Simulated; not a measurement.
# HBr2 (doublet): correlated methods under varied settings at distance Br1–H2 along a hydrogen transfer = 1.755 Å

What do other methods and options give for HBr2 (doublet) at this geometry, and how long do they take?

Method: the settings change from run to run; program: unnamed code, Gaussian basis.

18 further runs of the same task are left out: 18 that didn't finish.

## (1) The geometry

The geometry derives from fragments relaxed apart (PBE0/def2-TZVP) and kept rigid, so it is no stationary point. A hydrogen atom is moved between rigid fragments. No spin-orbit coupling is included. The filled d shell of Br may be among the frozen orbitals whatever the setting's name suggests; the logs give the count.

3 atoms, charge 0, spin multiplicity 2.

Atoms are counted from 1 here; the program's logs count them from 0.

Bond lengths: Br1–H2 1.755 Å, H2–Br3 1.664 Å. Angles: Br1–H2–Br3 180.0°.

## (2) BCCD on UHF/6-31G

File in.yaml:

```yaml
crystal:
  periodic: [false, false, false]
  atoms:
    - {symbol: Br, position_ang: [0.000000, 0.000000, -1.724667]}
    - {symbol: H, position_ang: [0.000000, 0.000000, 0.030333]}
    - {symbol: Br, position_ang: [0.000000, 0.000000, 1.694333]}
basis:
  gaussian: {orbitals: 6-31G}
magnetization: {spin_polarized: true, initial_magnetization: 1}
correlation: {method: bccd, electrons: outside_noble_gas}
```

Started as:

```sh
$ dft run in.yaml --threads 1 --pin off --events-out ev --progress --plain --max-ram 2393MiB
```

Output:

```text
Functional definition: HF
  name "HF"
  cite "Fock, Z. Phys. 61, 126 (1930) doi:10.1007/BF01340294"
  parent pbe
  exchange = exact_x
  correlation = 0
553 factors; integrals over basis functions are off by at most 7.6e-4 eV
mean field evaluation 1: about -139991.8141 eV, gradient 8.3e0 eV
mean field evaluation 2: about -139991.8158 eV, gradient 8.3e0 eV
mean field evaluation 4: about -139992.6704 eV, gradient 1.3e0 eV
mean field evaluation 8: about -139992.7163 eV, gradient 1.0e-3 eV
mean field evaluation 16: about -139992.7123 eV, gradient 2.4e-1 eV
mean field evaluation 32: about -139992.2704 eV, gradient 8.1e-2 eV
mean field evaluation 64: about -139991.6550 eV, gradient 1.6e0 eV
mean field evaluation 96: about -139990.9445 eV, gradient 3.7e-2 eV
mean field -139992.71631916 eV, -5144.6374342579 hartree, gradient 2.0e-6 eV, S^2 0.821979; 8 other end points of the search recorded, 0 dependent functions left out
determinant -139992.71631916 eV, -5144.6374342579 hartree, with singles and doubles -139995.26701246 eV, -5144.7311705076 hartree
determinant -139992.27040646 eV, -5144.6210472683 hartree, with singles and doubles -139994.73631751 eV, -5144.7116678279 hartree
determinant -139991.44222741 eV, -5144.5906122498 hartree, with singles and doubles -139994.59177091 eV, -5144.7063558383 hartree
determinant -139990.94453026 eV, -5144.5723222167 hartree, with singles and doubles -139994.16473789 eV, -5144.6906626645 hartree
determinant -139992.71631916 eV, -5144.6374342579 hartree, with singles and doubles -139995.30542737 eV, -5144.7325822297 hartree
determinant -139992.27040646 eV, -5144.6210472683 hartree, with singles and doubles -139994.78389102 eV, -5144.7134161225 hartree
28 core orbitals not correlated: weight in the atoms' cores, before any rotation towards them, 1.000 or more for the frozen orbitals, at most 0.000 for the correlated occupied ones
reference -139992.71631916 eV, -5144.6374342579 hartree; 8, 7 occupied and 24, 25 virtual orbitals, 553 factors
second order -2.06223982 eV of doubles, -0.00000000 eV of singles
cycle   1  -2.58704344 eV  change    2.1e-3 eV  update   5.8e-3
cycle   2  -2.58421552 eV  change    2.8e-3 eV  update   2.2e-3
cycle   3  -2.58392070 eV  change    2.9e-4 eV  update   9.4e-4
cycle   4  -2.58446791 eV  change   -5.5e-4 eV  update   2.2e-4
cycle   5  -2.58474026 eV  change   -2.7e-4 eV  update   9.4e-5
cycle   6  -2.58478609 eV  change   -4.6e-5 eV  update   2.8e-5
cycle   7  -2.58479022 eV  change   -4.1e-6 eV  update   8.3e-6
Total energy: -139995.30110938 eV, -5144.7324235464 hartree
```

Wall time 8 s (1 thread of Arm Neoverse V1, shared host).

From the report: ⟨S²⟩ of the determinant 0.822 (pure doublet: 0.75); correlation -2.5848 eV; largest double amplitude 0.11.

## (3) CASSCF(1,10)/cc-pVDZ

File in.yaml:

```yaml
crystal:
  periodic: [false, false, false]
  atoms:
    - {symbol: Br, position_ang: [0.000000, 0.000000, -1.724667]}
    - {symbol: H, position_ang: [0.000000, 0.000000, 0.030333]}
    - {symbol: Br, position_ang: [0.000000, 0.000000, 1.694333]}
basis:
  gaussian: {orbitals: cc-pVDZ}
magnetization: {spin_polarized: false, initial_magnetization: 1}
correlation: {active_space: {window: {electrons: 1, orbitals: 10}}}
output: {forces: true}
```

Launched as before.

Output:

```text
Functional definition: HF
  name "HF"
  cite "Fock, Z. Phys. 61, 126 (1930) doi:10.1007/BF01340294"
  parent pbe
  exchange = exact_x
  correlation = 0
678 factors; integrals over basis functions are off by at most 1.6e-3 eV
mean field evaluation 1: about -140010.0148 eV, gradient 9.8e0 eV
mean field evaluation 2: about -140010.0297 eV, gradient 9.8e0 eV
mean field evaluation 4: about -140010.5306 eV, gradient 1.1e0 eV
mean field evaluation 8: about -140010.5532 eV, gradient 2.7e-1 eV
mean field evaluation 16: about -140010.5596 eV, gradient 2.7e-6 eV
mean field evaluation 32: about -140010.4609 eV, gradient 1.9e-1 eV
mean field evaluation 64: about -140010.4733 eV, gradient 1.7e-1 eV
mean field evaluation 96: about -140010.0698 eV, gradient 3.7e-6 eV
mean field -140010.55958541 eV, -5145.2931621979 hartree, gradient 2.7e-6 eV, S^2 0.750000; 11 other end points of the search recorded, 0 dependent functions left out
reference -140010.55958541 eV, -5145.2931621979 hartree; 36, 35 occupied and 23, 24 virtual orbitals, 678 factors
state -140010.55958541 eV, -5145.2931621979 hartree
the calculation of the forces begins
Total energy: -140010.55958541 eV, -5145.2931621979 hartree
Atom 0 at     0.000000     0.000000    -1.724667 Å, force    -0.000000     0.000000    -0.214770 eV/Å
Atom 1 at     0.000000     0.000000     0.030333 Å, force    -0.000000     0.000000     2.280330 eV/Å
Atom 2 at     0.000000     0.000000     1.694333 Å, force     0.000000    -0.000000    -2.065560 eV/Å
Dipole moment:    -0.000000     0.000000    -0.145446 e Å
```

Run time: 21 s. Hardware: 1 thread of Arm Neoverse V1, shared host.

From the report: 10 determinants; active occupations 1.00, 0.00, 0.00, 0.00, 0.00, 0.00, 0.00, 0.00, 0.00, 0.00. 

## (4) CASSCF(7,5)/cc-pVDZ

Changes to in.yaml since step 3:

```diff
@@ -9,3 +9,2 @@
 magnetization: {spin_polarized: false, initial_magnetization: 1}
-correlation: {active_space: {window: {electrons: 1, orbitals: 10}}}
-output: {forces: true}
+correlation: {active_space: {window: {electrons: 7, orbitals: 5}}}
```

Same command.

Output:

```text
Functional definition: HF
  name "HF"
  cite "Fock, Z. Phys. 61, 126 (1930) doi:10.1007/BF01340294"
  parent pbe
  exchange = exact_x
  correlation = 0
678 factors; integrals over basis functions are off by at most 1.6e-3 eV
mean field evaluation 1: about -140010.0148 eV, gradient 9.8e0 eV
mean field evaluation 2: about -140010.0297 eV, gradient 9.8e0 eV
mean field evaluation 4: about -140010.5306 eV, gradient 1.1e0 eV
mean field evaluation 8: about -140010.5532 eV, gradient 2.7e-1 eV
mean field evaluation 16: about -140010.5596 eV, gradient 2.7e-6 eV
mean field evaluation 32: about -140010.4609 eV, gradient 1.9e-1 eV
mean field evaluation 64: about -140010.4733 eV, gradient 1.7e-1 eV
mean field evaluation 96: about -140010.0698 eV, gradient 3.7e-6 eV
mean field -140010.55958541 eV, -5145.2931621979 hartree, gradient 2.7e-6 eV, S^2 0.750000; 11 other end points of the search recorded, 0 dependent functions left out
reference -140010.55958541 eV, -5145.2931621979 hartree; 36, 35 occupied and 23, 24 virtual orbitals, 678 factors
state -140011.42861059 eV, -5145.3250982843 hartree
Total energy: -140011.42861059 eV, -5145.3250982843 hartree
```

Run time: 12 s. Hardware: 1 thread of Arm Neoverse V1, shared host.

From the report: 50 determinants; active occupations 2.00, 2.00, 1.95, 1.00, 0.06.

## (5) BCCD(T) on ROHF/cc-pVDZ

Changes to in.yaml since step 4:

```diff
@@ -9,2 +9,4 @@
 magnetization: {spin_polarized: false, initial_magnetization: 1}
-correlation: {active_space: {window: {electrons: 7, orbitals: 5}}}
+correlation: {method: bccd_t, electrons: outside_noble_gas}
+accuracy: high
+output: {forces: true}
```

Launched as before.

Output:

```text
Functional definition: HF
  name "HF"
  cite "Fock, Z. Phys. 61, 126 (1930) doi:10.1007/BF01340294"
  parent pbe
  exchange = exact_x
  correlation = 0
1069 factors; integrals over basis functions are off by at most 4.6e-9 eV
mean field evaluation 1: about -140010.0285 eV, gradient 9.8e0 eV
mean field evaluation 2: about -140010.0342 eV, gradient 9.8e0 eV
mean field evaluation 4: about -140010.5318 eV, gradient 1.1e0 eV
mean field evaluation 8: about -140010.5596 eV, gradient 3.4e-2 eV
mean field evaluation 16: about -140010.0286 eV, gradient 9.8e0 eV
mean field evaluation 32: about -140010.5597 eV, gradient 3.6e-6 eV
mean field evaluation 64: about -140010.3011 eV, gradient 5.3e0 eV
mean field evaluation 96: about -140009.5747 eV, gradient 4.4e0 eV
mean field evaluation 128: about -140009.1490 eV, gradient 5.8e0 eV
mean field evaluation 160: about -140010.4620 eV, gradient 2.4e-2 eV
mean field evaluation 192: about -140010.0699 eV, gradient 2.3e-4 eV
mean field -140010.55966357 eV, -5145.2931650701 hartree, gradient 1.7e-8 eV, S^2 0.750000; 10 other end points of the search recorded, 0 dependent functions left out
mean field evaluation 224: about -140010.7376 eV, gradient 9.2e-1 eV
determinant -140010.55966357 eV, -5145.2931650701 hartree, with singles and doubles -140017.94220863 eV, -5145.5644685974 hartree
determinant -140010.46205283 eV, -5145.2895779419 hartree, with singles and doubles -140017.54059764 eV, -5145.5497096656 hartree
determinant -140010.06990535 eV, -5145.2751667876 hartree, with singles and doubles -140017.17839341 eV, -5145.5363989055 hartree
determinant -140010.55966357 eV, -5145.2931650701 hartree, with singles and doubles -140017.94213003 eV, -5145.5644657087 hartree
determinant -140010.46205283 eV, -5145.2895779419 hartree, with singles and doubles -140017.54986117 eV, -5145.5500500941 hartree
28 core orbitals not correlated: weight in the atoms' cores, before any rotation towards them, 1.000 or more for the frozen orbitals, at most 0.000 for the correlated occupied ones
reference -140010.55966357 eV, -5145.2931650701 hartree; 8, 7 occupied and 23, 24 virtual orbitals, 1069 factors
second order -6.50200660 eV of doubles, -0.12485042 eV of singles
cycle   1  -7.38996884 eV  change   -7.5e-3 eV  update   8.2e-3
cycle   2  -7.38782158 eV  change    2.1e-3 eV  update   4.1e-3
cycle   3  -7.38526319 eV  change    2.6e-3 eV  update   2.6e-3
cycle   4  -7.38472998 eV  change    5.3e-4 eV  update   1.0e-3
cycle   5  -7.38493789 eV  change   -2.1e-4 eV  update   4.5e-4
cycle   6  -7.38492943 eV  change    8.5e-6 eV  update   2.1e-4
cycle   7  -7.38495964 eV  change   -3.0e-5 eV  update   6.8e-5
cycle   8  -7.38498055 eV  change   -2.1e-5 eV  update   1.7e-5
cycle   9  -7.38498796 eV  change   -7.4e-6 eV  update   4.9e-6
cycle  10  -7.38499001 eV  change   -2.1e-6 eV  update   1.5e-6
cycle  11  -7.38499017 eV  change   -1.6e-7 eV  update   4.0e-7
cycle  12  -7.38499006 eV  change    1.1e-7 eV  update   1.2e-7
cycle  13  -7.38499011 eV  change   -5.0e-8 eV  update   4.8e-8
cycle  14  -7.38499007 eV  change    3.4e-8 eV  update   2.4e-8
cycle  15  -7.38498973 eV  change    3.4e-7 eV  update   7.8e-8
cycle  16  -7.38498966 eV  change    6.8e-8 eV  update   2.5e-8
cycle  17  -7.38498966 eV  change    6.7e-9 eV  update   8.6e-9
cycle  18  -7.38498965 eV  change    2.0e-9 eV  update   4.2e-9
cycle  19  -7.38498965 eV  change    1.7e-9 eV  update   2.1e-9
cycle  20  -7.38498965 eV  change   9.7e-10 eV  update  7.9e-10
perturbative correction -0.13313089 eV, -0.0048924700 hartree
the calculation of the forces begins
mean field evaluation 256: about -140010.5530 eV, gradient 3.9e-2 eV
Total energy: -140018.07778411 eV, -5145.5694509041 hartree
Atom 0 at     0.000000     0.000000    -1.724667 Å, force     0.000000     0.000000     0.508026 eV/Å
Atom 1 at     0.000000     0.000000     0.030333 Å, force     0.000000    -0.000000     0.590058 eV/Å
Atom 2 at     0.000000     0.000000     1.694333 Å, force    -0.000000     0.000000    -1.098084 eV/Å
Dipole moment:     0.000000    -0.000000    -0.043470 e Å
```

It took 26 s on 1 thread of Arm Neoverse V1, shared host; peak memory 0.26 GiB.

From the report: correlation -7.5181 eV; largest double amplitude 0.10.

(Part 1 of 2 ends here.)
